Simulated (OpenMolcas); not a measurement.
# At²⁺: CASSCF and CASPT2 terms and fine-structure levels, part 2 of 2

Aim: the low terms and levels of At²⁺, with their order and spacing, then second-order correlation under several settings.

OpenMolcas 26.06; ANO-R3, X2C, active space 3 electrons in 3 orbitals (6p), orbitals: per spin and parity. Earlier steps stand in the parts before.

### Step 7. CASPT2: IPEA 0.3, sigma1 regulariser 0.15 (closed shells correlated: 5d 6s)

The input, a.inp:

```
>>> COPY JOB001 $Project.JobIph
&CASPT2
Multistate=1 1
Frozen=15 19
IPEA=0.3
Sig1=0.15
MaxIter=60
WThr=0.0 0.3 0.05
PrWF=0.5
NoMix
>>> COPY JOB002 $Project.JobIph
&CASPT2
Multistate=8 1 2 3 4 5 6 7 8
Frozen=15 19
IPEA=0.3
Sig1=0.15
MaxIter=60
WThr=0.0 0.3 0.05
PrWF=0.5
NoMix
```

Standard output:

```text
Orbital specifications:
      -----------------------

      Symmetry species                           1   2
                                                ag  au
      Frozen orbitals                           15  19
      Inactive orbitals                          6   0
      Active orbitals                            0   3
      Secondary orbitals                        45  45
      Deleted orbitals                           0   0
      Number of basis functions                 66  67
Type of calculation                        SS-CASPT2
      Fock operator                              state-specific
      IPEA shift                                 0.30
      Real shift                                 0.00
      Imaginary shift                            0.00
      Sigma^1 regularizer                        0.15
      The input orbitals will be transformed to quasi-canonical
Reference energy:      -22866.5162297707
      E2 (Non-variational):      -0.5605582133
      Shift correction:          -0.0000002215
      E2 (Variational):          -0.5605584347
      Total energy:          -22867.0767882054
      Residual norm:              0.0000001987
      Reference weight:           0.91667
      Contributions to the CASPT2 correlation energy
      Active & Virtual Only:         -0.0115380176
      One Inactive Excited:          -0.1265051332
      Two Inactive Excited:          -0.4225150625
::    CASPT2 Root  1     Total energy: -22867.07678821
Orbital specifications:
      -----------------------

      Symmetry species                           1   2
                                                ag  au
      Frozen orbitals                           15  19
      Inactive orbitals                          6   0
      Active orbitals                            0   3
      Secondary orbitals                        45  45
      Deleted orbitals                           0   0
      Number of basis functions                 66  67
Type of calculation                        MS-CASPT2
      Fock operator                              state-specific
      IPEA shift                                 0.30
      Real shift                                 0.00
      Imaginary shift                            0.00
      Sigma^1 regularizer                        0.15
      The input orbitals will be transformed to quasi-canonical
Reference energy:      -22866.4406636529
      E2 (Non-variational):      -0.5733575243
      Shift correction:          -0.0000010282
      E2 (Variational):          -0.5733585525
      Total energy:          -22867.0140222053
      Residual norm:              0.0000000898
      Reference weight:           0.91114
      Contributions to the CASPT2 correlation energy
      Active & Virtual Only:         -0.0209202883
      One Inactive Excited:          -0.1279828978
      Two Inactive Excited:          -0.4244543382
Reference energy:      -22866.4406636529
      E2 (Non-variational):      -0.5740036050
      Shift correction:          -0.0000011271
      E2 (Variational):          -0.5740047321
      Total energy:          -22867.0146683849
      Residual norm:              0.0000000922
      Reference weight:           0.91066
      Contributions to the CASPT2 correlation energy
      Active & Virtual Only:         -0.0209869706
      One Inactive Excited:          -0.1285706212
      Two Inactive Excited:          -0.4244460132
::    CASPT2 Root  1     Total energy: -22867.01402221
::    CASPT2 Root  2     Total energy: -22867.01466838
::    CASPT2 Root  3     Total energy: -22867.01466765
::    CASPT2 Root  4     Total energy: -22867.01477446
::    CASPT2 Root  5     Total energy: -22867.01467813
::    CASPT2 Root  6     Total energy: -22866.97167131
::    CASPT2 Root  7     Total energy: -22866.97222177
::    CASPT2 Root  8     Total energy: -22866.97222591
::    MS-CASPT2 Root  1     Total energy: -22867.01549447
::    MS-CASPT2 Root  2     Total energy: -22867.01474530
::    MS-CASPT2 Root  3     Total energy: -22867.01460349
::    MS-CASPT2 Root  4     Total energy: -22867.01434894
::    MS-CASPT2 Root  5     Total energy: -22867.01362021
::    MS-CASPT2 Root  6     Total energy: -22866.97234206
::    MS-CASPT2 Root  7     Total energy: -22866.97224302
::    MS-CASPT2 Root  8     Total energy: -22866.97153232
```

This run took 9.3 s in all on 1 thread of Intel Xeon Platinum 8488C (Sapphire Rapids), shared host.

SS-CASPT2: lowest energy less the reference's lowest, -0.5606 hartree; reference weights 0.907 to 0.917. These are the single-state energies of the run (the lines without MS-).

Fine-structure levels, from the RASSI matrix with the averaged CASPT2 term energies on its diagonal:

```json
{"Configuration": "6s² 6p³", "Term": "⁴S°", "J": "3/2", "E (eV)": "0.0000", "Leading %": "53", "Second": "31 ²P°"}
{"Configuration": "6s² 6p³", "Term": "²D°", "J": "3/2", "E (eV)": "2.515", "Leading %": "57", "Second": "37 ⁴S°"}
{"Configuration": "6s² 6p³", "Term": "²D°", "J": "5/2", "E (eV)": "3.319", "Leading %": "100", "Second": ""}
{"Configuration": "6s² 6p³", "Term": "²P°", "J": "1/2", "E (eV)": "4.476", "Leading %": "100", "Second": ""}
{"Configuration": "6s² 6p³", "Term": "²P°", "J": "3/2", "E (eV)": "6.904", "Leading %": "62", "Second": "27 ²D°"}
```

### Step 8. CASPT2: IPEA 0.1, real shift 0.05 (closed shells correlated: 4f 5s 5p 5d 6s), extended multistate

The input, a.inp:

```
>>> COPY JOB001 $Project.JobIph
&CASPT2
Multistate=1 1
Frozen=14 9
IPEA=0.1
Shift=0.05
MaxIter=60
WThr=0.0 0.3 0.05
PrWF=0.5
NoMix
>>> COPY JOB002 $Project.JobIph
&CASPT2
XMultistate=8 1 2 3 4 5 6 7 8
Frozen=14 9
IPEA=0.1
Shift=0.05
MaxIter=60
WThr=0.0 0.3 0.05
PrWF=0.5
NoMix
```

Standard output:

```text
Orbital specifications:
      -----------------------

      Symmetry species                           1   2
                                                ag  au
      Frozen orbitals                           14   9
      Inactive orbitals                          7  10
      Active orbitals                            0   3
      Secondary orbitals                        45  45
      Deleted orbitals                           0   0
      Number of basis functions                 66  67
Type of calculation                        SS-CASPT2
      Fock operator                              state-specific
      IPEA shift                                 0.10
      Real shift                                 0.05
      Imaginary shift                            0.00
      The input orbitals will be transformed to quasi-canonical
Reference energy:      -22866.5162297707
      E2 (Non-variational):      -1.0390687432
      Shift correction:          -0.0060605382
      E2 (Variational):          -1.0451292814
      Total energy:          -22867.5613590520
      Residual norm:              0.0000002635
      Reference weight:           0.89189
      Contributions to the CASPT2 correlation energy
      Active & Virtual Only:         -0.0123782630
      One Inactive Excited:          -0.1465069964
      Two Inactive Excited:          -0.8801834838
::    CASPT2 Root  1     Total energy: -22867.56135905
Orbital specifications:
      -----------------------

      Symmetry species                           1   2
                                                ag  au
      Frozen orbitals                           14   9
      Inactive orbitals                          7  10
      Active orbitals                            0   3
      Secondary orbitals                        45  45
      Deleted orbitals                           0   0
      Number of basis functions                 66  67
Type of calculation                        XMS-CASPT2
      Fock operator                              state-average
      IPEA shift                                 0.10
      Real shift                                 0.05
      Imaginary shift                            0.00
      The input orbitals will be transformed to quasi-canonical
      The input states will be rotated to diagonalize the Fock operator
Reference energy:      -22866.4406636529
      E2 (Non-variational):      -1.0522519566
      Shift correction:          -0.0063614744
      E2 (Variational):          -1.0586134309
      Total energy:          -22867.4992770838
      Residual norm:              0.0000001077
      Reference weight:           0.88713
      Contributions to the CASPT2 correlation energy
      Active & Virtual Only:         -0.0217351996
      One Inactive Excited:          -0.1482418420
      Two Inactive Excited:          -0.8822749150
Reference energy:      -22866.4406636529
      E2 (Non-variational):      -1.0529943864
      Shift correction:          -0.0063791018
      E2 (Variational):          -1.0593734882
      Total energy:          -22867.5000371411
      Residual norm:              0.0000001070
      Reference weight:           0.88685
      Contributions to the CASPT2 correlation energy
      Active & Virtual Only:         -0.0226200693
      One Inactive Excited:          -0.1472717596
      Two Inactive Excited:          -0.8831025576
::    XMS-CASPT2 Root  1     Total energy: -22867.50079577
::    XMS-CASPT2 Root  2     Total energy: -22867.50024069
::    XMS-CASPT2 Root  3     Total energy: -22867.49985380
::    XMS-CASPT2 Root  4     Total energy: -22867.49880256
::    XMS-CASPT2 Root  5     Total energy: -22867.49808018
::    XMS-CASPT2 Root  6     Total energy: -22867.45860817
::    XMS-CASPT2 Root  7     Total energy: -22867.45755593
::    XMS-CASPT2 Root  8     Total energy: -22867.45692504
```

Time for this run: 7.4 s (1 thread of Intel Xeon Platinum 8488C (Sapphire Rapids), shared host).

XMS-CASPT2: lowest energy less the reference's lowest, -1.0451 hartree; reference weights 0.884 to 0.892.

Fine-structure levels, from the RASSI matrix with the averaged CASPT2 term energies on its diagonal:

```csv
Configuration,Term,J,E (eV),g,Leading %,Second
6s² 6p³,⁴S°,3/2,0.0000,1.600,53,31 ²P°
6s² 6p³,²D°,3/2,2.518,1.281,56,37 ⁴S°
6s² 6p³,²D°,5/2,3.319,1.200,100,
6s² 6p³,²P°,1/2,4.457,0.666,100,
6s² 6p³,²P°,3/2,6.893,1.255,62,28 ²D°
```

### Step 9. Levels by method

A. CASSCF
B. SS-CASPT2, IPEA 0.1, imaginary shift 0.1 (closed shells correlated: 5d 6s)
C. SS-CASPT2, IPEA 0.3, sigma1 regulariser 0.15 (closed shells correlated: 5d 6s)
D. XMS-CASPT2, IPEA 0.1, real shift 0.05 (closed shells correlated: 4f 5s 5p 5d 6s)

Energies in eV above each method's lowest level.

| level | A | B | C | D |
| --- | --- | --- | --- | --- |
| 6s² 6p³ ⁴S°_3/2 | 0.0000 | 0.0000 | 0.0000 | 0.0000 |
| 6s² 6p³ ²D°_3/2 | 2.5569 | 2.517 | 2.515 | 2.518 |
| 6s² 6p³ ²D°_5/2 | 3.4668 | 3.326 | 3.319 | 3.319 |
| 6s² 6p³ ²P°_1/2 | 4.8254 | 4.488 | 4.476 | 4.457 |
| 6s² 6p³ ²P°_3/2 | 7.1458 | 6.913 | 6.904 | 6.893 |

### Step 10. Results

What follows sums up all 2 parts.

| quantity | value |
| --- | --- |
| method | SS-CASPT2, IPEA 0.1, imaginary shift 0.1 (closed shells correlated: 5d 6s) |
| lowest level | 6s² 6p³ ⁴S°_3/2, 53 % of that term, g = 1.606 |
| ground level listed by NIST | 4S°3/2 |
| first excited level | 6s² 6p³ ²D°_3/2 at 2.517 eV |
| spin-orbit lowering of the lowest level | 1.6161 eV |
| strongest of the lines computed, by gA (one parity, so forbidden lines), at CASSCF energies | 6s² 6p³ ²P°_3/2 → 6s² 6p³ ²D°_3/2, 270.2 nm, A = 5.42e+02 s⁻¹ |

Cost and accuracy by method:

| method | time of its own steps | time with the reference | mean absolute difference from method B (cm-1) |
| --- | --- | --- | --- |
| A. CASSCF | 11 s | 11 s | 1200 |
| B. SS-CASPT2, IPEA 0.1, imaginary shift 0.1, +5d 6s | 9.3 s | 20 s | 0 |
| C. SS-CASPT2, IPEA 0.3, sigma1 regulariser 0.15, +5d 6s | 9.3 s | 20 s | 48 |
| D. XMS-CASPT2, IPEA 0.1, real shift 0.05, +4f 5s 5p 5d 6s | 7.4 s | 19 s | 95 |

Times are of one thread on a shared host.

Second-order correlation (method B) scales the levels of the lowest configuration above 5000 cm⁻¹ by 0.93 to 0.98. Only the configurations of the active space and the roots asked for are present. The lowest level holds only 53 % of its leading term, so the LS label is a loose one. CASPT2 does not keep the components of a term degenerate, and the means are used. With the s shell closed, the highest p terms come out too high. Spin-orbit splittings of 6p shells come out too small at this level. Levels of other configurations are missing from the list.
